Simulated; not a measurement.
## MoPd under changes of volume

One of the cells (15.434 Å³/atom); the others are scaled copies at fixed shape and fractional positions:

```
Pd Mo
1.0
     2.79390    0.00000    0.00000
    -1.39695    2.41958    0.00000
     0.00000    0.00000    4.56637
Pd Mo
1 1
Direct
  0.33333 0.66667 0.00000
  0.66667 0.33333 0.50000
```

The cell comes from a database or a generator and needn't be the stable form of this composition.

```yaml
Program: an electronic-structure code
Functional: PBEsol
Potentials_or_basis: built-in PAW
Cutoff: "420 eV (not typed: the program's choice for these potentials)"
k_mesh: 11 × 11 × 6
Occupations: fermi-dirac, width 0.05 eV
Spin: no spin polarisation
```

```csv
volume (Å³/atom),energy over the lowest point (meV/atom),pressure (GPa)
14.508,2.51,4.1
14.817,0.00,-1.3
15.126,7.42,-6.2
15.434,23.63,-10.5
15.743,47.63,-14.3
16.052,78.53,-17.6
16.361,?,?
```

Problem. What does the run at 16.361 Å³/atom give?

Solution. Energy over the lowest point 115.51 meV/atom; pressure -20.6 GPa.

Worked out: A Birch-Murnaghan fit of order 3 (a polynomial in V^(-2/3)) to the other rows has its minimum at 14.74 Å³/atom with B0 = V·E''(V) = 254 GPa and B' = 4.9 at fixed shape and positions, which overstates the stiffness. It gives 115.51 meV/atom at 16.361 Å³/atom, against the run's 115.51, and -dE/dV = -20.6 GPa, against -20.6.

Energies are extrapolated to zero smearing.

Caveats: the PAW data sets come from PBE, with cores solved anew for the run's functional, which leaves a small shift of forces and pressure.

Run times: 7 timed runs behind this (PBEsol single point; inputs of 2 atoms) needed 1.9 to 3.3 s of wall time each (median 2.8 s), on one thread of Intel Xeon at 2.3 GHz. Launch command: `dft run input.yaml --threads 1 --pin off --max-ram 3584MiB --backend cpu --events-out ev --progress --plain --runs-dir out`. The hosts were shared, and the program was a development build.
